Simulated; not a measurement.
# SiGeP (quartet): inputs that go wrong

3 inputs are run for SiGeP (quartet) as typed; the log has to tell whether the result can be used and what must change.

Method: the settings change from run to run; program: unnamed code, Gaussian basis.

43 further runs of the same task are left out: 35 that didn't finish, 8 set aside as unsound or not needed.

### 1 The geometry

The geometry is a PBE0/def2-TZVP stationary point (not a proven minimum). No spin-orbit coupling is included. The filled d shell of Ge may be among the frozen orbitals whatever the setting's name suggests; the logs give the count.

3 atoms, charge 0, spin multiplicity 4.

Atoms are counted from 1 here; the program's logs count them from 0.

Bond lengths: P1–Ge2 2.445 Å, P1–Si3 2.246 Å, Ge2–Si3 2.249 Å. Angles: Ge2–P1–Si3 57.1°, P1–Ge2–Si3 57.0°, P1–Si3–Ge2 65.9°.

### 2 Try 1

Contents of in.yaml:

```yaml
crystal:
  periodic: [false, false, false]
  atoms:
    - {symbol: P, position_ang: [0.000000, 0.880970, 1.404938]}
    - {symbol: Ge, position_ang: [0.000000, 0.123028, -0.920077]}
    - {symbol: Si, position_ang: [0.000000, -1.289765, 0.830256]}
basis:
  gaussian: {orbitals: STO-3G}
magnetization: {spin_polarized: true, initial_magnetization: 9}
correlation: {method: ccsdt, electrons: valence}
```

The run is started by

```bash
$ dft run in.yaml --threads 1 --pin off --events-out ev --progress --plain --max-ram 2393MiB
```

The program printed:

```text
Functional definition: HF
  name "HF"
  cite "Fock, Z. Phys. 61, 126 (1930) doi:10.1007/BF01340294"
  parent pbe
  exchange = exact_x
  correlation = 0
553 factors; integrals over basis functions are off by at most 3.4e-8 eV
mean field evaluation 1: about -72753.3674 eV, gradient 5.7e0 eV
mean field evaluation 2: about -72753.4303 eV, gradient 5.7e0 eV
mean field evaluation 4: about -72754.1548 eV, gradient 7.9e-1 eV
mean field evaluation 8: about -72754.1844 eV, gradient 8.2e-6 eV
mean field evaluation 16: about -72754.1202 eV, gradient 1.8e-1 eV
mean field evaluation 32: about -72751.1854 eV, gradient 7.3e-2 eV
mean field -72754.18433852 eV, -2673.6669598833 hartree, gradient 3.7e-6 eV, S^2 24.750602; 1 other end points of the search recorded, 0 dependent functions left out
determinant -72754.18433852 eV, -2673.6669598833 hartree, with singles and doubles -72754.69740631 eV, -2673.6858147769 hartree
determinant -72751.18548591 eV, -2673.5567540825 hartree, with singles and doubles -72751.90305747 eV, -2673.5831243508 hartree
19 core orbitals not correlated: weight in the atoms' cores, before any rotation towards them, 1.000 or more for the frozen orbitals, at most 0.000 for the correlated occupied ones
reference -72754.18433852 eV, -2673.6669598833 hartree; 16, 7 occupied and 1, 10 virtual orbitals, 553 factors
second order -0.28085680 eV of doubles, -0.00000000 eV of singles
cycle   1  -0.39396458 eV  change   -1.1e-1 eV  update   4.1e-2
cycle   2  -0.49657075 eV  change   -1.0e-1 eV  update   2.3e-2
cycle   3  -0.50956702 eV  change   -1.3e-2 eV  update   1.2e-2
cycle   4  -0.51529532 eV  change   -5.7e-3 eV  update   7.7e-3
cycle   5  -0.51714718 eV  change   -1.9e-3 eV  update   7.2e-3
cycle   6  -0.51908629 eV  change   -1.9e-3 eV  update   5.0e-3
cycle   7  -0.51920553 eV  change   -1.2e-4 eV  update   5.9e-3
cycle   8  -0.51899515 eV  change    2.1e-4 eV  update   2.6e-3
cycle   9  -0.51898845 eV  change    6.7e-6 eV  update   1.6e-3
cycle  10  -0.51912428 eV  change   -1.4e-4 eV  update   1.1e-3
cycle  11  -0.51911573 eV  change    8.6e-6 eV  update   9.3e-4
cycle  12  -0.51913925 eV  change   -2.4e-5 eV  update   3.2e-4
cycle  13  -0.51916288 eV  change   -2.4e-5 eV  update   2.0e-4
cycle  14  -0.51914982 eV  change    1.3e-5 eV  update   1.1e-4
cycle  15  -0.51913953 eV  change    1.0e-5 eV  update   9.7e-5
cycle  16  -0.51913091 eV  change    8.6e-6 eV  update   7.5e-5
cycle  17  -0.51912737 eV  change    3.5e-6 eV  update   5.5e-5
cycle  18  -0.51912538 eV  change    2.0e-6 eV  update   4.0e-5
cycle  19  -0.51912471 eV  change    6.7e-7 eV  update   2.8e-5
cycle  20  -0.51912350 eV  change    1.2e-6 eV  update   1.4e-5
cycle  21  -0.51912244 eV  change    1.1e-6 eV  update   8.1e-6
cycle  22  -0.51912134 eV  change    1.1e-6 eV  update   9.4e-6
cycle  23  -0.51912058 eV  change    7.6e-7 eV  update   6.0e-6
cycle  24  -0.51912019 eV  change    3.9e-7 eV  update   1.9e-6
Total energy: -72754.70345871 eV, -2673.6860371983 hartree
```

Wall time 8.5 s (1 thread of AMD EPYC, shared host).

What is wrong: The run converged, which proves nothing about the input. Far too many unpaired electrons are asked for. Its energy belongs to the state of multiplicity 10, not to the quartet that was meant. Cure: set initial_magnetization to that of the wanted state.

### 3 Try 2

Contents of in.yaml:

```yaml
crystal:
  periodic: [false, false, false]
  atoms:
    - {symbol: P, position_ang: [0.000000, 0.880970, 1.404938]}
    - {symbol: Ge, position_ang: [0.000000, 0.123028, -0.920077]}
    - {symbol: Si, position_ang: [0.000000, -1.289765, 0.830256]}
basis:
  gaussian: {orbitals: cc-pVDZ}
magnetization: {spin_polarized: false, initial_magnetization: 3}
correlation: {method: fic_mrcisd_q, electrons: outside_noble_gas, active_space: {window: {electrons: 5, orbitals: 5}, states: [{multiplicity: 4, weights: [1, 1]}], root: 5}}
scf: {lower_state_search: off}
```

Same command.

The program printed:

```text
Error: the active space averages no state 5, counted from zero
```

It took 0.1 s on 1 thread of AMD EPYC, shared host.

What is wrong: The run was refused. The root asked for lies beyond the states averaged. To mend it, average more states or name a lower root.

### 4 Try 3

Contents of in.yaml:

```yaml
crystal:
  periodic: [false, false, false]
  atoms:
    - {symbol: P, position_ang: [0.000000, 0.880970, 1.404938]}
    - {symbol: Ge, position_ang: [0.000000, 0.123028, -0.920077]}
    - {symbol: Si, position_ang: [0.000000, -1.289765, 0.830256]}
basis:
  gaussian: {orbitals: STO-3G, fitting: {mean_field: def2-universal-jkfit}}
magnetization: {spin_polarized: false, initial_magnetization: 3}
correlation: {active_space: {window: {electrons: 5, orbitals: 5}, states: [{multiplicity: 4, irrep: E1u, weights: [1]}]}}
```

Same command.

The program printed:

```text
Functional definition: HF
  name "HF"
  cite "Fock, Z. Phys. 61, 126 (1930) doi:10.1007/BF01340294"
  parent pbe
  exchange = exact_x
  correlation = 0
the irreps are read with x along [0.000, 1.000, 0.000], y along [0.000, 0.000, 1.000] and z along [1.000, 0.000, 0.000] of the geometry given
522 factors; integrals over basis functions are off by at most 1.6e-2 eV
mean field evaluation 1: about -72764.3928 eV, gradient 1.2e1 eV
mean field evaluation 2: about -72764.5226 eV, gradient 1.2e1 eV
mean field evaluation 4: about -72765.4859 eV, gradient 1.2e0 eV
mean field evaluation 8: about -72765.6498 eV, gradient 4.6e-2 eV
mean field evaluation 16: about -72766.0093 eV, gradient 5.4e-1 eV
mean field evaluation 32: about -72765.7745 eV, gradient 3.4e0 eV
mean field evaluation 64: about -72765.4356 eV, gradient 4.0e0 eV
mean field evaluation 96: about -72763.7414 eV, gradient 6.9e0 eV
mean field evaluation 128: about -72764.5200 eV, gradient 1.2e1 eV
mean field -72766.01847148 eV, -2674.1018562481 hartree, gradient 1.1e-6 eV, S^2 3.750000; 15 other end points of the search recorded, 0 dependent functions left out
reference -72766.01847148 eV, -2674.1018562481 hartree; 32, 29 occupied and 4, 7 virtual orbitals, 522 factors
Error: the irrep E1u is not accepted for these orbitals, which take A', A'', or 1 to 2
```

Run time: 30 s. Hardware: 1 thread of AMD EPYC, shared host.

Diagnosis: The run stopped with an error. The symmetry label isn't in the molecule's group. To mend it, name an irrep that the log lists.

### 5 Summary

```tsv
try	level	ended	cause	time
1	CCSDT on UHF/STO-3G	converged	far too many unpaired electrons are asked for	8.5 s
2	MRCISD+Q(5,5)/cc-pVDZ	refused	the root asked for lies beyond the states averaged	0.1 s
3	CASSCF(5,5)/STO-3G	stopped by an error	the symmetry label isn't in the molecule's group	30 s
```

1 converged, 1 refused, 1 stopped by an error. The input that converges on a wrong geometry or spin is the dangerous one: no error points at it, so geometry and ⟨S²⟩ have to be checked.
